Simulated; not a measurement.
# CaMgF4: one candidate of a structure search

The task: take a trial cell of CaMgF4 to zero force and stress.

Program: an electronic-structure code. Level of theory: DFT PBE, scalar-relativistic, plane waves, PAW. These are calculated values, not measurements.

**1. The starting structure**

It takes space group F-43m (No. 216, cubic). The conventional cell has a = 6.807 Å, b = 6.807 Å, c = 6.807 Å, α = 90.00°, β = 90.00°, γ = 90.00°. Ca (site symmetry -43m) has 12 F at 2.82 Å and 4 Mg at 2.95 Å in its first shell of neighbours. Mg (site symmetry -43m) has 12 F at 2.82 Å and 4 Ca at 2.95 Å in its first shell of neighbours. F (site symmetry 3m) has 6 F at 2.39 to 2.42 Å and 3 Mg at 2.82 Å and 3 Ca at 2.82 Å in its first shell of neighbours.

As a file:

```
Ca Mg F
1.0
     0.00000    3.40348    3.40348
     3.40348    0.00000    3.40348
     3.40348    3.40348    0.00000
Ca Mg F
1 1 4
Direct
  0.00000 0.00000 0.00000
  0.75000 0.75000 0.75000
  0.37592 0.37592 0.87224
  0.87224 0.37592 0.37592
  0.37592 0.37592 0.37592
  0.37592 0.87224 0.37592
```

Recipe of the guess: species swapped into a database cell of TmCdCu4 (F-43m, No. 216), with Ca on the Tm sites, Mg on the Cd sites and F on the Cu sites. The dimensions are guesses.

**2. Probe: one point on a coarse mesh**

input.yaml reads:

```yaml
crystal:
  lattice:
    - [0.0, 3.40348294, 3.40348294]
    - [3.40348294, 0.0, 3.40348294]
    - [3.40348294, 3.40348294, 0.0]
  atoms:
    - { symbol: Ca, position: [0.0, 0.0, 0.0] }
    - { symbol: Mg, position: [0.75, 0.75, 0.75] }
    - { symbol: F, position: [0.37592087, 0.37592087, 0.87223738] }
    - { symbol: F, position: [0.87223738, 0.37592087, 0.37592087] }
    - { symbol: F, position: [0.37592087, 0.37592087, 0.37592087] }
    - { symbol: F, position: [0.37592087, 0.87223738, 0.37592087] }
basis:
  ecutwfc: 420
kpoints:
  mp_grid: { grid: [4, 4, 4] }
hamiltonian:
  xc: pbe
scf:
  occupations: { method: gaussian, width: 0.1 }
  lower_state_search: "off"
output:
  forces: true
  stress: true
  eigenvalues: true
```

On the command line:

```sh
$ dft run input.yaml --threads 1 --pin off --max-ram 2560MiB --backend cpu --events-out ev --progress --plain --runs-dir out
```

Standard output, cut to the lines that bear on the results:

```text
Warning: RAYON_NUM_THREADS=1 ignored (pool sized by the plan → 1); use --threads N
[...]
Pseudopotentials: kind: paw
Pseudopotential: Ca, paw, valence charge 10, recommended cutoff 420 eV (normal), Ca.paw
Pseudopotential: Mg, paw, valence charge 10, recommended cutoff 420 eV (normal), Mg.paw
Pseudopotential: F, paw, valence charge 7, recommended cutoff 420 eV (normal), F.paw
Functional definition: PBE
[...]
Crystal: 6 atoms, lattice volume = 78.850 Å³
Basis set: ecut = 420 eV, 1471 PW (Γ), exchange–correlation on 72×72×72 points (8 copies of the dense FFT grid, shifted against one another)
Bands: 30, of which v1, the nominal top of the filled ones, is band 24 counted from 1 (23 counted from 0)
Symmetry: 24 space group operations
[...]
SCF converged after 6 iterations
Free energy (F): -6973.284162 eV
[...]
E sigma→0 (E₀):  -6973.281909 eV
Entropy (-TS):   -0.004505 eV (-0.751 meV/atom)
Fermi energy:    5.750390 eV
[...]
--- Forces (eV/Å), atoms counted from 1 ---
  atom   1  Ca     0.00000000    -0.00000000     0.00000000
  atom   2  Mg    -0.00000000     0.00000000    -0.00000000
  atom   3  F      0.11573463     0.11573463    -0.11573463
  atom   4  F     -0.11573463     0.11573463     0.11573463
  atom   5  F     -0.11573463    -0.11573463    -0.11573463
  atom   6  F      0.11573463    -0.11573463     0.11573463
[...]
--- Stress (GPa, compression-positive) ---
       -3.298876       0.000000      -0.000000
        0.000000      -3.298876       0.000000
       -0.000000       0.000000      -3.298876
  P = ⅓ Tr σ = -3.2989 GPa (-32.989 kbar)
--- Band table (eV; the first three rows and the last of 8) ---
[...]
```

Wall time 1.1 s (1 thread of Intel Xeon 6975P-C (Granite Rapids), shared host); peak memory 0.38 GiB.

The probe gives pressure -3.3 GPa, largest force 0.20 eV/Å, gap on this mesh none (metal). The coarse relaxation is skipped.

**3. Spin check on a coarse mesh**

input.yaml reads:

```yaml
crystal:
  lattice:
    - [0.0, 3.40348294, 3.40348294]
    - [3.40348294, 0.0, 3.40348294]
    - [3.40348294, 3.40348294, 0.0]
  atoms:
    - { symbol: Ca, position: [0.0, 0.0, 0.0] }
    - { symbol: Mg, position: [0.75, 0.75, 0.75] }
    - { symbol: F, position: [0.37592087, 0.37592087, 0.87223738], spin: 1.0 }
    - { symbol: F, position: [0.87223738, 0.37592087, 0.37592087], spin: 1.0 }
    - { symbol: F, position: [0.37592087, 0.37592087, 0.37592087], spin: 1.0 }
    - { symbol: F, position: [0.37592087, 0.87223738, 0.37592087], spin: 1.0 }
basis:
  ecutwfc: 420
kpoints:
  mp_grid: { grid: [4, 4, 4] }
hamiltonian:
  xc: pbe
scf:
  occupations: { method: gaussian, width: 0.1 }
  lower_state_search: "off"
output:
  forces: true
  stress: true
  eigenvalues: true
  populations: true
magnetization:
  spin_polarized: true
```

On the command line:

```sh
$ dft run input.yaml --threads 1 --pin off --max-ram 2560MiB --backend cpu --events-out ev --progress --plain --runs-dir out
```

Standard output, cut to the lines that bear on the results:

```text
[...]
SCF converged after 15 iterations
Magnetization: -0.0000 μB (24.0000 up, 24.0000 down)
Absolute magnetization: 0.0000 μB (∫|ρ↑−ρ↓|, with the PAW one-centre terms)
Spin contamination: 0.0000 ħ² per cell (⟨S²⟩ above its minimum at these occupations)
[...]
       -0.000000       0.000000      -3.298863
  P = ⅓ Tr σ = -3.2989 GPa (-32.989 kbar)
--- Band table (eV; the first three rows and the last of 16) ---
[...]
--- Löwdin populations: 6 sites ---
  site symbol       q [e]    m [muB]
     0     Ca      8.3560     0.0000
     1     Mg      8.5618     0.0000
     2      F      7.6539    -0.0000
     3      F      7.6539    -0.0000
     4      F      7.6539    -0.0000
     5      F      7.6539    -0.0000
  spilling = 0.009722 (of n_electrons = 48.000000)
```

It took 5.7 s on 1 thread of Intel Xeon 6975P-C (Granite Rapids), shared host; peak memory 0.41 GiB.

Site by site:

```tsv
atom	Löwdin electrons
Ca1	8.36
Mg2	8.56
F3	7.65
F4	7.65
F5	7.65
F6	7.65
```

The Löwdin counts miss 0.47 of the 48 electrons, which the atomic orbitals do not span, so they are no charges.

The same cell is solved with trial moments on F. The largest site moment that stays is 0.00 μB and the cell's total 0.00 μB. The workflow keeps spin only above 0.25 μB on a site, so the next run goes without spin.

[end of part 1 of 3]
